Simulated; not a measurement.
**MnRh: a scan of the volume**

The task, for MnRh: follow the energy without spin against volume.

Computed with an electronic-structure code (DFT PBE, scalar-relativistic, plane waves, PAW, unless a step's input says otherwise).

### Step 1. Starting point

The structure is cubic, space group Pm-3m (No. 221). The conventional cell has a = 3.044 Å, b = 3.044 Å, c = 3.044 Å, α = 90.00°, β = 90.00°, γ = 90.00°. Mn (site symmetry m-3m) has 8 Rh at 2.64 Å as nearest neighbours. Around Rh (site symmetry m-3m) lie 8 Mn at 2.64 Å.

As a file:

```cif
data_structure
_symmetry_space_group_name_H-M 'P 1'
_symmetry_Int_Tables_number 1
_cell_length_a 3.0440
_cell_length_b 3.0440
_cell_length_c 3.0440
_cell_angle_alpha 90.000
_cell_angle_beta 90.000
_cell_angle_gamma 90.000
_cell_volume 28.21
loop_
_atom_site_label
_atom_site_type_symbol
_atom_site_fract_x
_atom_site_fract_y
_atom_site_fract_z
_atom_site_occupancy
Mn1 Mn 0.00000 0.00000 0.00000 1
Rh1 Rh 0.50000 0.50000 0.50000 1
```

Source of the structure: the Crystallography Open Database. It is taken as it stands there.

### Step 2. The base input

input.yaml reads:

```yaml
crystal:
  lattice:
    - [3.044, 0.0, 0.0]
    - [0.0, 3.044, 0.0]
    - [0.0, 0.0, 3.044]
  atoms:
    - { symbol: Mn, position: [0.0, 0.0, 0.0], spin: 3.82 }
    - { symbol: Rh, position: [0.5, 0.5, 0.5], spin: 0.67 }
basis:
  ecutwfc: 420
kpoints:
  mp_grid: { grid: [14, 14, 14] }
hamiltonian:
  xc: pbe
scf:
  occupations: { method: gaussian, width: 0.1 }
output:
  forces: true
  stress: true
  eigenvalues: true
  populations: true
magnetization:
  spin_polarized: true
```

It was run beforehand and gave: -5151.0235 eV/atom at zero smearing, pressure -2.03 GPa, largest force 0.000 eV/Å, no gap on the mesh, site moments Mn +3.48, Rh +0.53 μB, in 11 SCF cycles and 11 s.

### Step 3. V/V0 = 0.8, start: no spin polarisation

input.yaml reads:

```yaml
crystal:
  lattice:
    - [2.8257992819, 0.0, 0.0]
    - [0.0, 2.8257992819, 0.0]
    - [0.0, 0.0, 2.8257992819]
  atoms:
    - { symbol: Mn, position: [0.0, 0.0, 0.0] }
    - { symbol: Rh, position: [0.5, 0.5, 0.5] }
basis:
  ecutwfc: 420
kpoints:
  mp_grid: { grid: [14, 14, 14] }
hamiltonian:
  xc: pbe
scf:
  occupations: { method: gaussian, width: 0.1 }
  lower_state_search: "off"
output:
  forces: true
  stress: true
  eigenvalues: true
```

Run with:

```sh
$ dft run input.yaml --threads 1 --pin off --max-ram 2560MiB --backend cpu --events-out ev --progress --plain --runs-dir out
```

The log of the run (excerpt; [...] marks lines left out):

```text
Warning: RAYON_NUM_THREADS=1 ignored (pool sized by the plan → 1); use --threads N
[...]
Pseudopotentials: kind: paw
Pseudopotential: Mn, paw, valence charge 15, recommended cutoff 420 eV (normal), Mn.paw
Pseudopotential: Rh, paw, valence charge 17, recommended cutoff 420 eV (normal), Rh.paw
Functional definition: PBE
[...]
Crystal: 2 atoms, lattice volume = 22.564 Å³
Basis set: ecut = 420 eV, 461 PW (Γ), exchange–correlation on 40×40×40 points (8 copies of the dense FFT grid, shifted against one another)
Bands: 20, of which v1, the nominal top of the filled ones, is band 16 counted from 1 (15 counted from 0)
Symmetry: 48 space group operations
Space group: Pm-3m (ITA 221), of the structure as read, at distance tolerance 2.8e-5 Å
k-points: 120 of 2744
[...]
SCF iter   1: F=—  HF=-10300.612053 eV  |F-HF|=—  |Δ(HF+E_count)|=         —  Δρ=6.42e-3  dr2=4.43e-3  ethr=1.77e-3  ⟨swp⟩=4.1  Hψ=9072  notcnv=0
[...]
SCF iter   6: F=-10300.612985 eV  HF=-10300.612985 eV  |F-HF|=2.33e-10  |Δ(HF+E_count)|=   2.72e-8  Δρ=5.25e-6  dr2=1.17e-9  ethr=3.13e-10  ⟨swp⟩=5.1  Hψ=10236  notcnv=0
[...]
SCF converged after 6 iterations
Free energy (F): -10300.612985 eV
[...]
E sigma→0 (E₀):  -10300.601686 eV
Entropy (-TS):   -0.022599 eV (-11.300 meV/atom)
Fermi energy:    24.082484 eV
[...]
--- Forces (eV/Å), atoms counted from 1 ---
  atom   1  Mn     0.00000000    -0.00000000    -0.00000000
  atom   2  Rh     0.00000000    -0.00000000    -0.00000000
[...]
--- Stress (GPa, compression-positive) ---
       40.910082       0.000000       0.000000
       -0.000000      40.910082       0.000000
        0.000000       0.000000      40.910082
  P = ⅓ Tr σ = 40.9101 GPa (409.101 kbar)
--- Band table (eV; the first three rows and the last of 120) ---
  k-point 0: bands = ["-55.3675", "-54.9999", "-24.0837", "-24.0837", "-24.0837", "-22.8164", "-22.8164", "-22.8164", "15.1239", "17.4647", "17.4647", "21.2627", "21.2627", "21.2627", "24.0536", "24.0536", "25.5959", "25.5959", "25.5959", "34.3045"]
[...]
```

It took 2 s on 1 thread of Arm Neoverse V2, shared host; peak memory 0.33 GiB.

Result: -5150.3008 eV/atom at zero smearing, pressure 40.91 GPa and no gap on the mesh.

### Step 4. V/V0 = 0.86, start: no spin polarisation

Changes to input.yaml since step 3:

```diff
@@ -2,5 +2,5 @@
   lattice:
-    - [2.8257992819, 0.0, 0.0]
-    - [0.0, 2.8257992819, 0.0]
-    - [0.0, 0.0, 2.8257992819]
+    - [2.8947482397, 0.0, 0.0]
+    - [0.0, 2.8947482397, 0.0]
+    - [0.0, 0.0, 2.8947482397]
   atoms:
```

Run with:

```sh
$ dft run input.yaml --threads 1 --pin off --max-ram 2560MiB --backend cpu --events-out ev --progress --plain --runs-dir out
```

The log of the run (excerpt; [...] marks lines left out):

```text
Warning: RAYON_NUM_THREADS=1 ignored (pool sized by the plan → 1); use --threads N
[...]
[... 4 set-up lines as earlier in the session ...]
[...]
Crystal: 2 atoms, lattice volume = 24.257 Å³
Basis set: ecut = 420 eV, 461 PW (Γ), exchange–correlation on 40×40×40 points (8 copies of the dense FFT grid, shifted against one another)
Bands: 20, of which v1, the nominal top of the filled ones, is band 16 counted from 1 (15 counted from 0)
[... 1 set-up line as earlier in the session ...]
Space group: Pm-3m (ITA 221), of the structure as read, at distance tolerance 2.9e-5 Å
k-points: 120 of 2744
[...]
SCF iter   1: F=—  HF=-10300.894097 eV  |F-HF|=—  |Δ(HF+E_count)|=         —  Δρ=4.87e-3  dr2=9.07e-4  ethr=1.77e-3  ⟨swp⟩=4.1  Hψ=9011  notcnv=0
[...]
SCF iter   6: F=-10300.895517 eV  HF=-10300.895517 eV  |F-HF|=3.26e-9  |Δ(HF+E_count)|=   2.24e-8  Δρ=5.91e-6  dr2=5.42e-9  ethr=3.13e-10  ⟨swp⟩=4.0  Hψ=8674  notcnv=0
[...]
SCF converged after 6 iterations
Free energy (F): -10300.895517 eV
[...]
E sigma→0 (E₀):  -10300.883013 eV
Entropy (-TS):   -0.025007 eV (-12.504 meV/atom)
Fermi energy:    22.054472 eV
[...]
--- Forces (eV/Å), atoms counted from 1 ---
  atom   1  Mn    -0.00000000     0.00000000    -0.00000000
  atom   2  Rh     0.00000000     0.00000000     0.00000000
[...]
--- Stress (GPa, compression-positive) ---
       14.279824       0.000000       0.000000
        0.000000      14.279824       0.000000
        0.000000       0.000000      14.279824
  P = ⅓ Tr σ = 14.2798 GPa (142.798 kbar)
--- Band table (eV; the first three rows and the last of 120) ---
  k-point 0: bands = ["-57.2990", "-56.8810", "-26.0398", "-26.0398", "-26.0398", "-24.6797", "-24.6797", "-24.6797", "13.5474", "16.1028", "16.1028", "19.5041", "19.5041", "19.5041", "22.0401", "22.0401", "23.4059", "23.4059", "23.4059", "31.8015"]
[...]
```

Run time: 2.1 s. Hardware: 1 thread of Arm Neoverse V2, shared host; peak memory 0.33 GiB.

Read-out: -5150.4415 eV/atom at zero smearing, pressure 14.28 GPa and no gap on the mesh.

### Step 5. V/V0 = 0.92, start: no spin polarisation

Changes to input.yaml since step 4:

```diff
@@ -2,5 +2,5 @@
   lattice:
-    - [2.8947482397, 0.0, 0.0]
-    - [0.0, 2.8947482397, 0.0]
-    - [0.0, 0.0, 2.8947482397]
+    - [2.960560387, 0.0, 0.0]
+    - [0.0, 2.960560387, 0.0]
+    - [0.0, 0.0, 2.960560387]
   atoms:
@@ -21 +21,5 @@
   eigenvalues: true
+  write_density: true
+  write_potential: true
+  elf: true
+  volumetric_format: npy
```

Run with:

```sh
$ dft run input.yaml --threads 1 --pin off --max-ram 2560MiB --backend cpu --events-out ev --progress --plain --runs-dir out
```

The log of the run (excerpt; [...] marks lines left out):

```text
Warning: RAYON_NUM_THREADS=1 ignored (pool sized by the plan → 1); use --threads N
[...]
[... 4 set-up lines as earlier in the session ...]
[...]
Crystal: 2 atoms, lattice volume = 25.949 Å³
Basis set: ecut = 420 eV, 485 PW (Γ), exchange–correlation on 40×40×40 points (8 copies of the dense FFT grid, shifted against one another)
Bands: 20, of which v1, the nominal top of the filled ones, is band 16 counted from 1 (15 counted from 0)
[... 1 set-up line as earlier in the session ...]
Space group: Pm-3m (ITA 221), of the structure as read, at distance tolerance 3.0e-5 Å
k-points: 120 of 2744
[...]
SCF iter   1: F=—  HF=-10300.943089 eV  |F-HF|=—  |Δ(HF+E_count)|=         —  Δρ=5.76e-3  dr2=3.61e-3  ethr=1.77e-3  ⟨swp⟩=4.1  Hψ=9020  notcnv=0
[...]
SCF iter   6: F=-10300.944253 eV  HF=-10300.944253 eV  |F-HF|=3.86e-10  |Δ(HF+E_count)|=   1.88e-8  Δρ=3.39e-6  dr2=1.25e-9  ethr=3.13e-10  ⟨swp⟩=8.3  Hψ=16076  notcnv=0
[...]
SCF converged after 6 iterations
Free energy (F): -10300.944253 eV
[...]
E sigma→0 (E₀):  -10300.930413 eV
Entropy (-TS):   -0.027679 eV (-13.840 meV/atom)
Fermi energy:    20.286384 eV
[...]
--- Forces (eV/Å), atoms counted from 1 ---
  atom   1  Mn    -0.00000000     0.00000000     0.00000000
  atom   2  Rh     0.00000000     0.00000000     0.00000000
[...]
--- Stress (GPa, compression-positive) ---
       -3.892436       0.000000       0.000000
        0.000000      -3.892436       0.000000
        0.000000       0.000000      -3.892436
  P = ⅓ Tr σ = -3.8924 GPa (-38.924 kbar)
--- Band table (eV; the first three rows and the last of 120) ---
  k-point 0: bands = ["-59.0205", "-58.4877", "-27.7604", "-27.7604", "-27.7604", "-26.2915", "-26.2915", "-26.2915", "12.2004", "14.9014", "14.9014", "17.9655", "17.9655", "17.9655", "20.2818", "20.2818", "21.5013", "21.5013", "21.5013", "29.6224"]
[...]
```

Wall time 3 s (1 thread of Arm Neoverse V2, shared host); peak memory 0.34 GiB.

Density in a lattice plane of the grid's cell (edges 2.96 and 2.96 Å, at 0.000 of the third edge), which holds Mn.

Ten even steps from ' ' (0.22 e/Å³) to '@' (28.36 e/Å³):
```
%%##++--::..                          ..::--++##
**++==::..                              ..::==++
--::::..                                  ..::::
....                                          ..
                                                
                                                
                                                
                                                
                                                
                                                
                                                
                                                
                                                
                                                
                                                
....                                          ..
--::::..                                  ..::::
**++==::..                              ..::==++
%%##++--::..                          ..::--++##
@@%%##==::..                          ..::==##%%
```
Columns run along the first of these edges and rows up along the second, over one cell in 24 and 20 even steps from the bottom left corner. Atoms in the plane (fractional): Mn at (0.00, 0.00).

ELF in the same plane.

Values, 12 rows by 12 columns:
```
0.84 0.77 0.55 0.25 0.12 0.23 0.32 0.23 0.12 0.25 0.55 0.77
0.61 0.55 0.37 0.19 0.16 0.27 0.32 0.27 0.16 0.19 0.37 0.55
0.27 0.25 0.19 0.17 0.23 0.30 0.32 0.30 0.23 0.17 0.19 0.25
0.11 0.12 0.16 0.23 0.28 0.30 0.30 0.30 0.28 0.23 0.16 0.12
0.21 0.23 0.27 0.30 0.30 0.29 0.28 0.29 0.30 0.30 0.27 0.23
0.31 0.32 0.32 0.32 0.30 0.28 0.27 0.28 0.30 0.32 0.32 0.32
0.21 0.23 0.27 0.30 0.30 0.29 0.28 0.29 0.30 0.30 0.27 0.23
0.11 0.12 0.16 0.23 0.28 0.30 0.30 0.30 0.28 0.23 0.16 0.12
0.27 0.25 0.19 0.17 0.23 0.30 0.32 0.30 0.23 0.17 0.19 0.25
0.61 0.55 0.37 0.19 0.16 0.27 0.32 0.27 0.16 0.19 0.37 0.55
0.84 0.77 0.55 0.25 0.12 0.23 0.32 0.23 0.12 0.25 0.55 0.77
0.91 0.84 0.61 0.27 0.11 0.21 0.31 0.21 0.11 0.27 0.61 0.84
```
Columns run along the first of these edges and rows up along the second, over one cell in 12 and 12 even steps from the bottom left corner. Atoms in the plane (fractional): Mn at (0.00, 0.00).

Both are smooth fields of the valence electrons: close to the nuclei they are not physical.

Read-out: -5150.4652 eV/atom at zero smearing, pressure -3.89 GPa and no gap on the mesh.

(Part 1 of 2 ends here.)
